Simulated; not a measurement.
Write the native input for the program that does the following.

- Task: band structure
- Functional: LDA
- Potentials or basis: built-in PAW
- Cutoff: 420 eV (not typed: the program's choice for these potentials)
- k mesh: 8 × 8 × 4
- Occupations: fermi-dirac, width 0.05 eV
- Spin: no spin polarisation
- Points for each segment of the path: 10

TiO2:

```xyz
12
Lattice="6.1536 -1.8835 0.0000 6.1536 1.8835 0.0000 -1.9283 0.0000 6.3290" Properties=species:S:1:pos:R:3 pbc="T T T"
Ti   10.5189    0.0000    1.8329
Ti    1.8562    0.0000    1.7959
Ti   -0.1400    0.0000    4.4961
Ti    8.5226    0.0000    4.5330
O     3.8886    0.0000    1.8569
O     1.9846    0.0000    4.1297
O     8.7534    0.0000    6.2992
O     8.3943    0.0000    2.1993
O    10.3741    0.0000    3.9874
O     1.6255    0.0000    0.0298
O     6.4903    0.0000    4.4721
O     0.0047    0.0000    2.3416
```

The cell comes from a database or a generator and needn't be the stable form of this composition.

These files were run (other wordings do the same):

input.yaml

```yaml
crystal:
  lattice:
    - [6.1535771931, -1.8834685, 0.0]
    - [6.1535771931, 1.8834685, 0.0]
    - [-1.9283261078, 0.0, 6.3289668713]
  atoms:
    - { symbol: Ti, position: [0.900071, 0.900071, 0.289602] }
    - { symbol: Ti, position: [0.195286, 0.195286, 0.283762] }
    - { symbol: Ti, position: [0.099929, 0.099929, 0.710398] }
    - { symbol: Ti, position: [0.804714, 0.804714, 0.716238] }
    - { symbol: O, position: [0.361931, 0.361931, 0.293397] }
    - { symbol: O, position: [0.2634885, 0.2634885, 0.6525] }
    - { symbol: O, position: [0.8671885, 0.8671885, 0.995291] }
    - { symbol: O, position: [0.7365115, 0.7365115, 0.3475] }
    - { symbol: O, position: [0.9416475, 0.9416475, 0.630021] }
    - { symbol: O, position: [0.1328115, 0.1328115, 0.004709] }
    - { symbol: O, position: [0.638069, 0.638069, 0.706603] }
    - { symbol: O, position: [0.0583525, 0.0583525, 0.369979] }
hamiltonian:
  xc: lda
  pseudopotentials: { kind: paw }
kpoints:
  mp_grid: { grid: [8, 8, 4] }
  band_path:
    path:
      - [[0.0, 0.0, 0.0], [0.5, 0.5, 1.0], [-0.9361180477, -0.9361180477, 2.1067149013], [0.5, 0.5, 0.5], [0.2894712774, 0.7105287226, 0.5]]
      - [[-0.2894712774, 0.2894712774, -0.5], [0.0, 0.0, -0.5], [1.9361180477, 1.9361180477, -1.1067149013]]
      - [[0.5, 0.5, 1.0], [0.3919103315, 0.6080896685, 1.0]]
      - [[-0.3919103315, 0.3919103315, 0.0], [0.0, 0.0, 0.0], [0.0, 0.5, 0.5]]
      - [[0.0, 0.5, 0.0], [0.0, 0.0, 0.0]]
    npoints: 10
scf:
  occupations: { method: fermi_dirac, width: 0.05 }
  n_extra_bands: 30
output:
  forces: true
  stress: true
  eigenvalues: true
  fatbands: true
```

Potentials or basis: built-in PAW.

Command:

```console
$ dft run input.yaml --threads 2 --pin off --max-ram 5120MiB --backend cpu --events-out ev --progress --plain --runs-dir out
```

It gave:

```
Pressure                : -11.8 GPa
Largest force           : 0.233 eV/Å
Band gap on the k mesh  : 2.67 eV, indirect (least direct gap 2.84 eV)
Band gap along the path : 2.66 eV, indirect (least direct gap 2.82 eV)
```

Caveat: the pressure holds a Pulay correction of +0.9 GPa for the finite cutoff; the PAW data sets come from PBE, with cores solved anew for the run's functional, which leaves a small shift of forces and pressure.

Run time: 62 s on 2 threads of Arm Neoverse V2, on a shared host, peak memory 0.87 GiB.
